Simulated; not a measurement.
# CH4Cl3NTi: one molecule under many settings

How do the results and run time of CH4Cl3NTi respond when the settings are drawn wide?

Program: an electronic-structure code, Gaussian basis. Level of theory: the settings change from run to run. These are calculated values, not measurements.

## 1. The relaxed structure

The structure was relaxed beforehand with PBE0-D4 in a triple-zeta def2 set.

SMILES `C[NH][Ti]([Cl])([Cl])[Cl]`, 10 atoms, charge 0, spin multiplicity 1.

Atoms are counted from 1 here; the program's logs count them from 0.

Bond lengths: C1–N2 1.446 Å, C1–H7 1.092 Å, C1–H8 1.095 Å, C1–H9 1.095 Å, N2–Ti3 1.829 Å, N2–H10 1.013 Å, Ti3–Cl4 2.196 Å, Ti3–Cl5 2.196 Å, Ti3–Cl6 2.184 Å. Angles: N2–C1–H7 110.1°, N2–C1–H8 111.1°, N2–C1–H9 111.1°, H7–C1–H8 107.7°, H7–C1–H9 107.7°, H8–C1–H9 109.0°, C1–N2–Ti3 125.4°, C1–N2–H10 114.2°, Ti3–N2–H10 120.4°, N2–Ti3–Cl4 107.2°, N2–Ti3–Cl5 107.2°, N2–Ti3–Cl6 106.7°, Cl4–Ti3–Cl5 108.9°, Cl4–Ti3–Cl6 113.3°, Cl5–Ti3–Cl6 113.3°.

## 2. r2SCAN/aug-pcseg-2

Set apart from the defaults: rVV10 dispersion, the search for lower states set to off.

in.yaml reads:

```yaml
crystal:
  periodic: [false, false, false]
  atoms:
    - {symbol: C, position_ang: [0.633377, -1.226805, 0.553875]}
    - {symbol: N, position_ang: [0.405649, 0.200753, 0.515026]}
    - {symbol: Ti, position_ang: [-0.690056, 1.066893, -0.666101]}
    - {symbol: Cl, position_ang: [-2.703150, 0.223488, -0.422477]}
    - {symbol: Cl, position_ang: [0.035913, 0.600993, -2.685791]}
    - {symbol: Cl, position_ang: [-0.580285, 3.192967, -0.179385]}
    - {symbol: H, position_ang: [0.050876, -1.720281, -0.226536]}
    - {symbol: H, position_ang: [1.688189, -1.462876, 0.381339]}
    - {symbol: H, position_ang: [0.326026, -1.649195, 1.515760]}
    - {symbol: H, position_ang: [0.916561, 0.722863, 1.217191]}
basis:
  gaussian: {orbitals: aug-pcseg-2}
hamiltonian: {xc: {name: r2SCAN}, dispersion: rvv10}
scf: {lower_state_search: off}
output: {forces: true}
```

Launch:

```bash
$ dft run in.yaml --threads 4 --pin off --events-out ev --progress --plain --max-ram 11315MiB
```

Output, cut to the lines that bear on the results:

```text
Functional definition: r2SCAN+rVV10
  name "r2SCAN+rVV10"
  cite "Furness, Kaplan, Ning, Perdew & Sun, J. Phys. Chem. Lett. 11, 8208 (2020) doi:10.1021/acs.jpclett.0c02405"
  cite "Furness, Kaplan, Ning, Perdew & Sun, J. Phys. Chem. Lett. 11, 9248 (2020) doi:10.1021/acs.jpclett.0c03077"
  cite "Vydrov & Van Voorhis, J. Chem. Phys. 133, 244103 (2010) doi:10.1063/1.3521275"
  cite "Sabatini, Gorni & de Gironcoli, Phys. Rev. B 87, 041108(R) (2013) doi:10.1103/PhysRevB.87.041108"
  cite "Ning et al., Phys. Rev. B 106, 075422 (2022) doi:10.1103/PhysRevB.106.075422"
  parent "r2scan"
[...]
2082 factors; their error is unknown
[...]
mean field -63277.28876080 eV, -2325.3974710727 hartree, gradient 4.5e-6 eV, S^2 0.000000; 0 other end points of the search recorded, 0 dependent functions left out
[...]
reference -63277.28879234 eV, -2325.3974722317 hartree; 45, 45 occupied and 370, 370 virtual orbitals, 2082 factors
Total energy: -63277.28879234 eV, -2325.3974722317 hartree
Atom 0 at     0.633377    -1.226805     0.553875 Å, force     0.026368    -0.191777     0.000208 eV/Å
Atom 1 at     0.405649     0.200753     0.515026 Å, force     0.203472    -0.053256     0.237523 eV/Å
Atom 2 at    -0.690056     1.066893    -0.666101 Å, force    -0.155787     0.154386    -0.162459 eV/Å
Atom 3 at    -2.703150     0.223488    -0.422477 Å, force    -0.192563    -0.086613     0.026098 eV/Å
Atom 4 at     0.035913     0.600993    -2.685791 Å, force     0.072988    -0.050155    -0.193697 eV/Å
Atom 5 at    -0.580285     3.192967    -0.179385 Å, force     0.009690     0.188914     0.043159 eV/Å
Atom 6 at     0.050876    -1.720281    -0.226536 Å, force     0.010451     0.025990     0.016401 eV/Å
Atom 7 at     1.688189    -1.462876     0.381339 Å, force    -0.017312    -0.003852     0.009410 eV/Å
Atom 8 at     0.326026    -1.649195     1.515760 Å, force     0.012426     0.000204    -0.015730 eV/Å
Atom 9 at     0.916561     0.722863     1.217191 Å, force     0.030267     0.016159     0.039086 eV/Å
Dipole moment:     0.455864    -0.327508     0.496945 e Å
Checks for a lower state left out: stability, starts, cluster_reference, orbital_swaps, neighbouring_geometries, increment
```

Run time: 19 s. Hardware: 4 threads of Arm Neoverse V2, shared host; peak memory 1.2 GiB.

Largest force 0.317 eV/Å, dipole 3.60 D.

## 3. LC-wPBE/STO-3G

Options: atoms shaken by 0.03 Å, the search for lower states set to full.

in.yaml reads:

```yaml
crystal:
  periodic: [false, false, false]
  atoms:
    - {symbol: C, position_ang: [0.672186, -1.176901, 0.532715]}
    - {symbol: N, position_ang: [0.438818, 0.176466, 0.490397]}
    - {symbol: Ti, position_ang: [-0.713944, 1.090977, -0.667146]}
    - {symbol: Cl, position_ang: [-2.687472, 0.220360, -0.347409]}
    - {symbol: Cl, position_ang: [0.027710, 0.610746, -2.695533]}
    - {symbol: Cl, position_ang: [-0.602097, 3.221788, -0.185961]}
    - {symbol: H, position_ang: [0.081285, -1.695915, -0.209228]}
    - {symbol: H, position_ang: [1.705637, -1.478301, 0.366188]}
    - {symbol: H, position_ang: [0.364608, -1.663804, 1.541816]}
    - {symbol: H, position_ang: [0.923855, 0.741455, 1.235576]}
basis:
  gaussian: {orbitals: STO-3G}
hamiltonian: {xc: {name: LC-wPBE}}
scf: {lower_state_search: full}
output: {forces: true}
```

Same command.

Output, cut to the lines that bear on the results:

```text
Functional definition: LC-wPBE
  name "LC-wPBE"
  cite "Vydrov & Scuseria, J. Chem. Phys. 125, 234109 (2006) doi:10.1063/1.2409292"
  cite "Heyd & Scuseria, J. Chem. Phys. 120, 7274 (2004) doi:10.1063/1.1668634"
  cite "Ernzerhof & Perdew, J. Chem. Phys. 109, 3313 (1998) doi:10.1063/1.476928"
  cite "Perdew, Burke & Ernzerhof, Phys. Rev. Lett. 77, 3865 (1996) doi:10.1103/PhysRevLett.77.3865"
  parent pbe
[...]
739 factors; integrals over basis functions are off by at most 1.2e-4 eV
294 factors; integrals over basis functions are off by at most 3.2e-6 eV
[...]
mean field -62587.77344016 eV, -2300.0582504092 hartree, gradient 3.6e-5 eV, S^2 0.000000; 3 other end points of the search recorded, 0 dependent functions left out
[...]
reference -62587.77344016 eV, -2300.0582504094 hartree; 45, 45 occupied and 14, 14 virtual orbitals, 739 factors
Total energy: -62587.77344016 eV, -2300.0582504094 hartree
Atom 0 at     0.672186    -1.176901     0.532715 Å, force     0.103329    -5.864498     2.740762 eV/Å
Atom 1 at     0.438818     0.176466     0.490397 Å, force    -1.567512     6.515478    -0.580837 eV/Å
Atom 2 at    -0.713944     1.090977    -0.667146 Å, force     1.018500    -0.764783     0.012227 eV/Å
Atom 3 at    -2.687472     0.220360    -0.347409 Å, force     0.340651     0.328744    -0.222835 eV/Å
Atom 4 at     0.027710     0.610746    -2.695533 Å, force    -0.572358     0.369097     0.965438 eV/Å
Atom 5 at    -0.602097     3.221788    -0.185961 Å, force    -0.078641    -0.722103    -0.175879 eV/Å
Atom 6 at     0.081285    -1.695915    -0.209228 Å, force    -0.445796    -0.318098    -0.681906 eV/Å
Atom 7 at     1.705637    -1.478301     0.366188 Å, force     0.721090     0.076237    -0.126032 eV/Å
Atom 8 at     0.364608    -1.663804     1.541816 Å, force     0.531550     0.941849    -1.616704 eV/Å
Atom 9 at     0.923855     0.741455     1.235576 Å, force    -0.050815    -0.561923    -0.314235 eV/Å
Dipole moment:     0.371420    -0.238923     0.471175 e Å
```

Wall time 2.5 s (4 threads of Arm Neoverse V2, shared host).

Largest force 6.727 eV/Å, dipole 3.10 D.

## 4. BLYP/x2c-TZVPPall

Set apart from the defaults: charge -1, multiplicity 2, restricted open-shell orbitals, D4 dispersion.

in.yaml reads:

```yaml
crystal:
  periodic: [false, false, false]
  atoms:
    - {symbol: C, position_ang: [0.633377, -1.226805, 0.553875]}
    - {symbol: N, position_ang: [0.405649, 0.200753, 0.515026]}
    - {symbol: Ti, position_ang: [-0.690056, 1.066893, -0.666101]}
    - {symbol: Cl, position_ang: [-2.703150, 0.223488, -0.422477]}
    - {symbol: Cl, position_ang: [0.035913, 0.600993, -2.685791]}
    - {symbol: Cl, position_ang: [-0.580285, 3.192967, -0.179385]}
    - {symbol: H, position_ang: [0.050876, -1.720281, -0.226536]}
    - {symbol: H, position_ang: [1.688189, -1.462876, 0.381339]}
    - {symbol: H, position_ang: [0.326026, -1.649195, 1.515760]}
    - {symbol: H, position_ang: [0.916561, 0.722863, 1.217191]}
basis:
  gaussian: {orbitals: x2c-TZVPPall}
total_charge: -1
magnetization: {spin_polarized: false, initial_magnetization: 1}
hamiltonian: {xc: {name: BLYP}, dispersion: d4}
output: {forces: true}
```

The command is unchanged.

Output, cut to the lines that bear on the results:

```text
Functional definition: BLYP
  name "BLYP"
  cite "Becke, Phys. Rev. A 38, 3098 (1988) doi:10.1103/PhysRevA.38.3098"
  cite "Lee, Yang & Parr, Phys. Rev. B 37, 785 (1988) doi:10.1103/PhysRevB.37.785"
[...]
1895 factors; their error is unknown
[...]
mean field -63521.92887510 eV, -2334.3878294503 hartree, gradient 1.5e-5 eV, S^2 0.750000; 12 other end points of the search recorded, 0 dependent functions left out
[...]
reference -63521.92928863 eV, -2334.3878446469 hartree; 46, 45 occupied and 262, 263 virtual orbitals, 1895 factors
Total energy: -63522.69821884 eV, -2334.4161023110 hartree
Relativity: scalar
Atom 0 at     0.633377    -1.226805     0.553875 Å, force     0.154041     0.142954     0.209423 eV/Å
Atom 1 at     0.405649     0.200753     0.515026 Å, force     0.686461    -0.481957     0.752400 eV/Å
Atom 2 at    -0.690056     1.066893    -0.666101 Å, force    -0.452698     0.017721    -0.545060 eV/Å
Atom 3 at    -2.703150     0.223488    -0.422477 Å, force    -1.850312    -0.723957     0.294367 eV/Å
Atom 4 at     0.035913     0.600993    -2.685791 Å, force     0.727171    -0.369265    -1.835095 eV/Å
Atom 5 at    -0.580285     3.192967    -0.179385 Å, force     0.153525     2.131029     0.541333 eV/Å
Atom 6 at     0.050876    -1.720281    -0.226536 Å, force    -0.110731    -0.075059    -0.145636 eV/Å
Atom 7 at     1.688189    -1.462876     0.381339 Å, force     0.351409    -0.295239    -0.019406 eV/Å
Atom 8 at     0.326026    -1.649195     1.515760 Å, force    -0.030799    -0.347634     0.299175 eV/Å
Atom 9 at     0.916561     0.722863     1.217191 Å, force     0.371933     0.001406     0.448499 eV/Å
Dipole moment:     0.306219    -0.279798     0.323700 e Å
```

It took 39 s on 4 threads of Arm Neoverse V2, shared host; peak memory 0.86 GiB.

Largest force 2.204 eV/Å.

## 5. SVWN5/def2-SVPD

Edit in.yaml of step 4 so:

```diff
@@ -14,6 +14,4 @@
 basis:
-  gaussian: {orbitals: x2c-TZVPPall}
-total_charge: -1
-magnetization: {spin_polarized: false, initial_magnetization: 1}
-hamiltonian: {xc: {name: BLYP}, dispersion: d4}
+  gaussian: {orbitals: def2-SVPD}
+hamiltonian: {xc: {name: SVWN5}}
 output: {forces: true}
```

Same command.

Output, cut to the lines that bear on the results:

```text
Functional definition: SVWN5
  name "SVWN5"
  cite "Dirac, Proc. Camb. Phil. Soc. 26, 376 (1930) doi:10.1017/S0305004100016108"
  cite "Slater, Phys. Rev. 81, 385 (1951) doi:10.1103/PhysRev.81.385"
  cite "Vosko, Wilk & Nusair, Can. J. Phys. 58, 1200 (1980) doi:10.1139/p80-159"
[...]
1804 factors; their error is unknown
[...]
mean field -63068.42348011 eV, -2317.7218135812 hartree, gradient 2.0e-5 eV, S^2 0.000000; 0 other end points of the search recorded, 0 dependent functions left out
[...]
reference -63068.42353287 eV, -2317.7218155201 hartree; 45, 45 occupied and 142, 142 virtual orbitals, 1804 factors
Total energy: -63068.42353287 eV, -2317.7218155201 hartree
Atom 0 at     0.633377    -1.226805     0.553875 Å, force    -0.188018     0.938667    -0.071410 eV/Å
Atom 1 at     0.405649     0.200753     0.515026 Å, force    -0.341390    -0.646345    -0.519194 eV/Å
Atom 2 at    -0.690056     1.066893    -0.666101 Å, force    -0.016664     0.075170    -0.007276 eV/Å
Atom 3 at    -2.703150     0.223488    -0.422477 Å, force     0.234881     0.057396    -0.014086 eV/Å
Atom 4 at     0.035913     0.600993    -2.685791 Å, force    -0.064195     0.016179     0.232753 eV/Å
Atom 5 at    -0.580285     3.192967    -0.179385 Å, force    -0.005042    -0.267392    -0.050707 eV/Å
Atom 6 at     0.050876    -1.720281    -0.226536 Å, force    -0.321929    -0.256990    -0.429108 eV/Å
Atom 7 at     1.688189    -1.462876     0.381339 Å, force     0.550586    -0.131771    -0.090095 eV/Å
Atom 8 at     0.326026    -1.649195     1.515760 Å, force    -0.159209    -0.228977     0.500787 eV/Å
Atom 9 at     0.916561     0.722863     1.217191 Å, force     0.310980     0.444064     0.448335 eV/Å
Dipole moment:     0.469125    -0.345229     0.510040 e Å
```

Wall time 2.5 s (4 threads of Arm Neoverse V2, shared host).

Largest force 0.960 eV/Å, dipole 3.72 D.

[end of part 1 of 2]
